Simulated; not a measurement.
# Cu3Sn: how settings move the results, part 4 of 4

Aim, for Cu3Sn: make a base run at the listed cell, then relax the cell with several choices of functional.

DFT PBE, scalar-relativistic, plane waves, PAW for the base; runs at other levels say so in their headings and inputs. The steps go on from the part before. Steps at another level of theory say so in their titles or inputs.

## (6) Relaxation, functional: PBE

File input.yaml:

```yaml
crystal:
  lattice:
    - [4.32, 0.0, 0.0]
    - [0.0, 5.49, 0.0]
    - [0.0, 0.0, 4.74]
  atoms:
    - { symbol: Cu, position: [0.5, 0.0, 0.333] }
    - { symbol: Cu, position: [0.0, 0.5, 0.667] }
    - { symbol: Cu, position: [0.0, 0.25, 0.167] }
    - { symbol: Cu, position: [0.0, 0.75, 0.167] }
    - { symbol: Cu, position: [0.5, 0.75, 0.833] }
    - { symbol: Cu, position: [0.5, 0.25, 0.833] }
    - { symbol: Sn, position: [0.0, 0.0, 0.667] }
    - { symbol: Sn, position: [0.5, 0.5, 0.333] }
basis:
  ecutwfc: 420
kpoints:
  mp_grid: { grid: [8, 8, 8] }
hamiltonian:
  xc: pbe
scf:
  occupations: { method: gaussian, width: 0.1 }
output:
  forces: true
  stress: true
  eigenvalues: true
  write_density: true
  write_potential: true
  elf: true
  volumetric_format: npy
relax:
  adjacent_minimum: "off"
  f_tol: 0.01
  max_steps: 60
  cell: { stress_tol: 0.05 }
```

Command:

```bash
$ dft run input.yaml --threads 2 --pin off --max-ram 5120MiB --backend cpu --events-out ev --progress --plain --runs-dir out
```

What it wrote:

```text
Warning: RAYON_NUM_THREADS=2 ignored (pool sized by the plan → 2); use --threads N
Engine: dft, aarch64-unknown-linux-gnu
Pseudopotentials: kind: paw
Pseudopotential: Cu, paw, valence charge 19, recommended cutoff 420 eV (normal), Cu.paw
Pseudopotential: Sn, paw, valence charge 14, recommended cutoff 420 eV (normal), Sn.paw
Functional definition: PBE
  parameter kappa = 0.804
  parameter beta = 0.06672455060314922
  exchange = pbe_x(kappa = kappa, mu = beta*pi^2/3)
  correlation = pbe_c(beta = beta)
Crystal: 8 atoms, lattice volume = 112.418 Å³
Basis set: ecut = 420 eV, 2199 PW (Γ), exchange–correlation on 60×80×64 points (8 copies of the dense FFT grid, shifted against one another)
Bands: 86, of which v1, the nominal top of the filled ones, is band 71 counted from 1 (70 counted from 0)
Symmetry: 8 space group operations
Space group: Pmmn (ITA 59), of the structure as read, at distance tolerance 4.8e-5 Å
k-points: 125 of 512
Non-local potential: Cu, projectors of the file, l = 0: 3, l = 1: 2, l = 2: 3, l = 3: 1
Non-local potential: Sn, projectors of the file, l = 0: 2, l = 1: 2, l = 2: 2, l = 3: 2
PAW form: soft (Blöchl's): semilocal exchange-correlation on the pseudo side does not see the compensation charge
PAW one-centre angular grid: Cu, 590 points (default); XC on 64 Gauss nodes
PAW one-centre angular grid: Sn, 590 points (default); XC on 64 Gauss nodes
Initial density: superposition of atomic densities (neutral atoms: chi_scale 0, normalization atom), corrected by the library's trained network
Initial wavefunctions: pseudopotential atomic-orbital guess
Functional: x = pbe(κ = 0.804, μ = 0.2195149727645171), c = pbe(β = 0.06672455060314922)
SCF iter   1: F=—  HF=-51799.218534 eV  |F-HF|=—  |Δ(HF+E_count)|=         —  Δρ=1.94e-3  dr2=2.73e-3  ethr=1.77e-3  ⟨swp⟩=5.3  Hψ=38176  notcnv=0  defer=359
preconditioner: auto → Kerker (q_TF=auto, 2.837 Å⁻¹)  [metal: Δε(μ)=0.007 eV  Ē_g=13.184 eV  σ=0.100 eV  W_gap=0.04  n_scr=38 (ndim 8)  ℏωp=34.0 eV  f_vac=0.000  D(μ)=2.53/eV (n_scr^D=18)]
SCF iter   2: F=—  HF=-51799.219391 eV  |F-HF|=—  |Δ(HF+E_count)|=   8.57e-4  Δρ=1.06e-3  dr2=7.66e-4  ethr=1.92e-6  ⟨swp⟩=2.2  Hψ=20782  notcnv=0  defer=426
SCF iter   3: F=—  HF=-51799.219605 eV  |F-HF|=—  |Δ(HF+E_count)|=   2.14e-4  Δρ=6.09e-4  dr2=3.63e-4  ethr=5.39e-7  ⟨swp⟩=2.0  Hψ=14325  notcnv=0  defer=426
SCF iter   4: F=—  HF=-51799.219548 eV  |F-HF|=—  |Δ(HF+E_count)|=   5.69e-5  Δρ=1.13e-4  dr2=1.77e-5  ethr=2.55e-7  ⟨swp⟩=2.0  Hψ=13703  notcnv=0  defer=426
SCF iter   5: F=—  HF=-51799.219579 eV  |F-HF|=—  |Δ(HF+E_count)|=   3.09e-5  Δρ=5.75e-5  dr2=3.07e-6  ethr=1.25e-8  ⟨swp⟩=2.1  Hψ=14144  notcnv=0  defer=426
SCF iter   6: F=—  HF=-51799.219578 eV  |F-HF|=—  |Δ(HF+E_count)|=   6.18e-7  Δρ=3.50e-5  dr2=7.68e-7  ethr=2.16e-9  ⟨swp⟩=2.0  Hψ=15587  notcnv=0  defer=426
SCF iter   7: F=—  HF=-51799.219578 eV  |F-HF|=—  |Δ(HF+E_count)|=   5.62e-8  Δρ=9.08e-6  dr2=8.02e-8  ethr=7.04e-11  ⟨swp⟩=12.0  Hψ=85529  notcnv=0
SCF iter   8: F=-51799.219578 eV  HF=-51799.219578 eV  |F-HF|=4.15e-8  |Δ(HF+E_count)|=   9.91e-9  Δρ=6.63e-6  dr2=3.78e-8  ethr=5.65e-11  ⟨swp⟩=7.9  Hψ=64250  notcnv=0
SCF 1 converged in 8 iterations: F = -51799.219578 eV  dr2 = 3.78e-8
relax step   1: F+E_penalty+E_count = -51799.21957802 eV  Δ(F+E_penalty+E_count) = +0.000e0 eV  max|allowed force component| = 5.359e-1 eV/Å  Δτ_max = 0.0000 Å  P = +4.550 GPa  Ω = 112.418 Å³  (8 SCF iters, dr2 threshold 1.00e-7 eV, accepted)
[... from here on, the SCF cycles and remarks between the steps are left out ...]
relax step   2: F+E_penalty+E_count = -51799.33145406 eV  Δ(F+E_penalty+E_count) = -1.119e-1 eV  max|allowed force component| = 2.899e-1 eV/Å  Δτ_max = 0.0464 Å  P = +0.119 GPa  Ω = 116.422 Å³  energy of the carried Pulay correction = -2.815e-3 eV  (8 SCF iters, dr2 threshold 8.00e-7 eV, accepted)
relax step   3: F+E_penalty+E_count = -51799.36554332 eV  Δ(F+E_penalty+E_count) = -3.409e-2 eV  max|allowed force component| = 1.244e-1 eV/Å  Δτ_max = 0.0566 Å  P = -0.142 GPa  Ω = 116.738 Å³  energy of the carried Pulay correction = -3.033e-3 eV  (7 SCF iters, dr2 threshold 8.00e-7 eV, accepted)
relax step   4: F+E_penalty+E_count = -51799.37732940 eV  Δ(F+E_penalty+E_count) = -1.179e-2 eV  max|allowed force component| = 9.311e-2 eV/Å  Δτ_max = 0.0362 Å  P = -0.459 GPa  Ω = 117.234 Å³  energy of the carried Pulay correction = -3.375e-3 eV  (6 SCF iters, dr2 threshold 8.00e-7 eV, accepted)
relax step   5: F+E_penalty+E_count = -51799.38962668 eV  Δ(F+E_penalty+E_count) = -1.230e-2 eV  max|allowed force component| = 1.754e-2 eV/Å  Δτ_max = 0.0485 Å  P = +0.419 GPa  Ω = 116.653 Å³  energy of the carried Pulay correction = -2.975e-3 eV  (8 SCF iters, dr2 threshold 8.00e-7 eV, accepted)
relax step   6: F+E_penalty+E_count = -51799.38999020 eV  Δ(F+E_penalty+E_count) = -3.635e-4 eV  max|allowed force component| = 6.978e-3 eV/Å  Δτ_max = 0.0041 Å  P = -0.101 GPa  Ω = 117.191 Å³  energy of the carried Pulay correction = -3.345e-3 eV  (6 SCF iters, dr2 threshold 6.05e-7 eV, accepted)
relax step   7: F+E_penalty+E_count = -51799.39011120 eV  Δ(F+E_penalty+E_count) = -1.210e-4 eV  max|allowed force component| = 3.318e-4 eV/Å  Δτ_max = 0.0011 Å  P = +0.002 GPa  Ω = 117.079 Å³  energy of the carried Pulay correction = -3.268e-3 eV  (6 SCF iters, dr2 threshold 3.33e-8 eV, accepted)
relax step   8: F+E_penalty+E_count = -51799.39285686 eV  Δ(F+E_penalty+E_count) = -2.746e-3 eV  max|allowed force component| = 4.120e-4 eV/Å  Δτ_max = 0.0000 Å  P = -0.022 GPa  Ω = 117.079 Å³  stress off target by 2.40e-2 GPa  SCF on the basis re-selected at this cell (its energy is not comparable with the rows above)  (7 SCF iters)
basis re-selected at this cell: Δ(F+E_penalty+E_count) = -2.746e-3 eV, ΔP = -0.024 GPa vs the last step (what re-selecting the basis moved, of the pressure what is left beyond the Pulay correction that the steps carried, after the strain that the cell walked since its last selection, with what the two solves' SCF thresholds leave and, on support functions, any second-order correction that the steps lacked; it is no measure of the basis error at this ecutwfc). The dense FFT grid was sized anew with the basis: this SCF ran on 30×40×36 points, the steps before it on 30×40×32, so part of this shift can come from that change (see relax.cell in the input reference). This SCF's stress stands 2.40e-2 GPa from its target on what of the cell is left free (relax.cell.stress_tol is 5.00e-2 GPa) and its largest allowed force component is 4.12e-4 eV/Å (relax.f_tol is 1.00e-2 eV/Å): within both
SCF converged after 7 iterations
Free energy (F): -51799.392857 eV
Harris-Foulkes:  -51799.392857 eV  (|F-HF|=7.28e-11)
Internal energy: -51799.382045 eV  (E = F + TS)
E sigma→0 (E₀):  -51799.387451 eV
Entropy (-TS):   -0.010812 eV (-1.351 meV/atom)
Fermi energy:    15.565125 eV
--- Per-component energies (eV) ---
  E_band       = -2354.710375
  E_kinetic    = 2175.341429
  E_local      = -28084.281294  (includes V_loc(G=0)·N_el)
  E_nonlocal   = 2292.536194
  E_hartree    = 12802.372913
  E_xc         = -1299.481617
  E_vxc        = -882.311829  (∫ρ·V_xc dr)
  E_paw        = -18271.859578  (= ΣΔE_a)
  E_vpaw       = -3460.743179  (= ΣTr[D̂ρ^β])
  E_aug_tail   = 0.001507  (compensation charges beyond the density's cutoff)
  E_ewald      = -21414.011598
  E_smearing   = -0.010812  (= −TS)
  E_closure    = -0.000000  (closes the sum)
  Σ components = -51799.392857   (vs F -51799.392857, Δ=0.00e0)
--- Forces (eV/Å), atoms counted from 1 ---
  atom   1  Cu     0.00000000     0.00000000     0.00041196
  atom   2  Cu     0.00000000     0.00000000    -0.00041196
  atom   3  Cu     0.00000000    -0.00025480    -0.00013584
  atom   4  Cu     0.00000000     0.00025480    -0.00013584
  atom   5  Cu     0.00000000    -0.00025480     0.00013584
  atom   6  Cu     0.00000000     0.00025480     0.00013584
  atom   7  Sn     0.00000000     0.00000000    -0.00005319
  atom   8  Sn     0.00000000     0.00000000     0.00005319
  max |Σ_I F_I| component: 6.78e-21 eV/Å
--- Stress (GPa, compression-positive) ---
       -0.019613       0.000000       0.000000
        0.000000      -0.022580       0.000000
        0.000000       0.000000      -0.023986
  P = ⅓ Tr σ = -0.0221 GPa (-0.221 kbar)
--- Band table (eV; the first three rows and the last of 125) ---
  k-point 0: bands = ["-97.2454", "-97.2436", "-97.2419", "-97.2405", "-97.2151", "-97.2147", "-54.6584", "-54.6506", "-54.6436", "-54.6385", "-54.6348", "-54.6330", "-54.6320", "-54.6242", "-54.6156", "-54.6140", "-54.6045", "-54.5995", "-54.5919", "-54.5906", "-54.5786", "-54.5757", "-54.5652", "-54.5615", "-5.9375", "-5.9359", "-5.9243", "-5.9223", "-5.9150", "-5.9139", "-5.9117", "-5.9063", "-5.9048", "-5.8870", "4.5038", "7.8505", "9.6485", "10.6440", "11.0000", "11.2764", "11.3874", "11.4496", "11.4530", "11.4628", "11.7472", "11.9073", "11.9888", "11.9958", "12.0729", "12.3919", "12.3944", "12.3990", "12.5018", "12.5225", "12.7058", "12.7823", "12.8878", "12.8975", "12.9327", "13.0046", "13.0550", "13.1455", "13.1734", "13.1747", "13.2060", "13.3805", "13.5217", "13.6627", "13.9550", "14.3310", "16.4069", "17.0221", "17.3637", "17.9213", "18.5831", "18.8476", "19.6506", "20.1326", "20.2607", "20.6888", "20.7153", "22.6175", "22.6517", "24.1538", "25.1651", "25.4087"]
[... 3 lines left out ...]
--- Relaxed structure (7 steps of the walk, 7 accepted, 1 SCFs on fresh bases) ---
  F+E_penalty+E_count = -51799.39285686 eV   max|allowed force component| = 4.120e-4 eV/Å   (the final SCF, on the basis selected at the relaxed cell)
  cell:  # Å, volume = 117.0788 Å³
    - [4.303067904351963, 0.0, 0.0]
    - [0.0, 5.544111265457449, 0.0]
    - [0.0, 0.0, 4.907588127397083]
  atoms:
    - { symbol: Cu, position: [0.5, 0.0, 0.2929156822931856] }
    - { symbol: Cu, position: [8.359070939180711e-36, 0.5, 0.7070843177068145] }
    - { symbol: Cu, position: [-1.393178489863452e-35, 0.24575757786785504, 0.15294963520657306] }
    - { symbol: Cu, position: [-2.7863569797269037e-36, 0.7542424221321449, 0.15294963520657306] }
    - { symbol: Cu, position: [0.5, 0.745757577867855, 0.8470503647934268] }
    - { symbol: Cu, position: [0.5, 0.25424242213214493, 0.8470503647934268] }
    - { symbol: Sn, position: [8.359070939180711e-36, 0.0, 0.6528683543555008] }
    - { symbol: Sn, position: [0.5, 0.5, 0.3471316456444992] }
```

Wall time 14 min (2 threads of Arm Neoverse N1, shared host); peak memory 1.1 GiB.

The steps of the relaxation:

| step | E - E(step 1) (eV/cell) | largest force component (eV/Å) | pressure (GPa) | volume (Å³) |
| --- | --- | --- | --- | --- |
| 1 | 0.0000 | 0.5359 | 4.55 | 112.42 |
| 2 | -0.1119 | 0.2899 | 0.12 | 116.42 |
| 3 | -0.1460 | 0.1244 | -0.14 | 116.74 |
| 4 | -0.1578 | 0.0931 | -0.46 | 117.23 |
| 5 | -0.1700 | 0.0175 | 0.42 | 116.65 |
| 6 | -0.1704 | 0.0070 | -0.10 | 117.19 |
| 7 | -0.1705 | 0.0003 | 0.00 | 117.08 |
| 8 | -0.1733 | 0.0004 | -0.02 | 117.08 |

Step 1 is the start. Step 8 repeats the geometry before it on a plane-wave basis chosen anew for that cell, so its energy need not be comparable with the rows above.

|  | before | after | change |
| --- | --- | --- | --- |
| a (Å) | 4.320 | 4.303 | -0.4 % |
| b (Å) | 5.490 | 5.544 | +1.0 % |
| c (Å) | 4.740 | 4.908 | +3.5 % |
| volume (Å³/atom) | 14.05 | 14.63 | +4.1 % |
| shortest distance (Å) | 2.677 | 2.603 | -2.8 % |
| space group (0.01 Å) | Pmmn | Pmmn | same |

Forces and stress were held to the start's 8 operations: a distortion of lower symmetry was not tested.

Density in a lattice plane of the grid's cell (edges 5.54 and 4.91 Å, at 0.000 of the third edge), which holds Cu and Sn.

Values in e/Å³, 10 rows by 12 columns:
```
 0.29  0.26  0.25  0.25  0.25  0.36  0.54  0.36  0.25  0.25  0.25  0.26
 1.80  0.94  0.34  0.25  0.38  3.08 11.19  3.08  0.38  0.25  0.34  0.94
12.62  4.97  0.69  0.27  0.61 11.51 63.14 11.51  0.61  0.27  0.69  4.97
12.06  4.79  0.66  0.21  0.32  2.14  6.91  2.14  0.32  0.21  0.66  4.79
 1.76  0.92  0.30  0.16  0.16  0.25  0.37  0.25  0.16  0.16  0.30  0.92
 0.29  0.26  0.23  0.21  0.16  0.14  0.11  0.14  0.16  0.21  0.23  0.26
 0.21  0.27  0.93  2.15  0.78  0.22  0.15  0.22  0.78  2.15  0.93  0.27
 0.23  0.59  9.61 41.53  7.22  0.46  0.21  0.46  7.22 41.53  9.61  0.59
 0.21  0.56  8.75 37.50  6.59  0.44  0.18  0.44  6.59 37.50  8.75  0.56
 0.17  0.24  0.69  1.36  0.61  0.24  0.16  0.24  0.61  1.36  0.69  0.24
```
Columns run along the first of these edges and rows up along the second, over one cell in 12 and 10 even steps from the bottom left corner. Atoms in the plane (fractional): Cu at (0.50, 0.71), Cu at (0.25, 0.15), Cu at (0.75, 0.15), Sn at (0.00, 0.65).

ELF in the same plane.

Values, 10 rows by 12 columns:
```
0.28 0.29 0.28 0.23 0.23 0.18 0.18 0.18 0.23 0.23 0.28 0.29
0.23 0.28 0.32 0.36 0.17 0.24 0.42 0.24 0.17 0.36 0.32 0.28
0.00 0.08 0.29 0.34 0.17 0.42 0.91 0.42 0.17 0.34 0.29 0.08
0.00 0.09 0.29 0.32 0.17 0.22 0.33 0.22 0.17 0.32 0.29 0.09
0.23 0.28 0.30 0.27 0.19 0.15 0.15 0.15 0.19 0.27 0.30 0.28
0.35 0.35 0.26 0.19 0.18 0.21 0.23 0.21 0.18 0.19 0.26 0.35
0.33 0.20 0.18 0.22 0.17 0.17 0.25 0.17 0.17 0.22 0.18 0.20
0.24 0.16 0.38 0.82 0.33 0.16 0.23 0.16 0.33 0.82 0.38 0.16
0.22 0.17 0.37 0.74 0.32 0.16 0.23 0.16 0.32 0.74 0.37 0.17
0.25 0.19 0.17 0.19 0.17 0.21 0.25 0.21 0.17 0.19 0.17 0.19
```
Columns run along the first of these edges and rows up along the second, over one cell in 12 and 10 even steps from the bottom left corner. Atoms in the plane (fractional): Cu at (0.50, 0.71), Cu at (0.25, 0.15), Cu at (0.75, 0.15), Sn at (0.00, 0.65).

Both are smooth fields of the valence electrons: close to the nuclei they are not physical.

Result: -6474.9234 eV/atom at zero smearing, volume 14.63 Å³/atom and no gap on the mesh.

## (7) What the functional of a full relaxation changes

Each run relaxed cell and atoms to zero pressure from the same start. Lengths are those of the conventional cell, space group Pmmn.

```csv
functional,a (Å),b (Å),c (Å),volume (Å³/atom),volume against the reported cell,gap on the mesh (eV),CPU time
LDA,4.175,5.383,4.757,13.36,-4.9 %,metal,23 min
PBEsol,4.237,5.444,4.798,13.84,-1.5 %,metal,22 min
PBE,4.303,5.544,4.908,14.63,+4.1 %,metal,27 min
```

CPU times come from a shared host, so they are rough.

Stopped at the time limit and not shown: r2SCAN.

## (8) Summary of results

What follows sums up all 4 parts.

| quantity | value |
| --- | --- |
| base run | pressure 4.6 GPa, largest force 0.54 eV/Å, no gap on the mesh |
| relaxed volume by functional (Å³/atom) | LDA: 13.36; PBEsol: 13.84; PBE: 14.63 |

In words: The relaxed volumes span 9.5 %, from LDA (smallest) to PBE (largest). PBEsol comes nearest to the reported cell (-1.5 %). The reported cell holds thermal expansion and zero-point motion, which these runs lack, so a slightly small volume is expected. The listed cell is far from this method's equilibrium (4.6 GPa, forces up to 0.54 eV/Å), so its values are not those of the relaxed crystal.
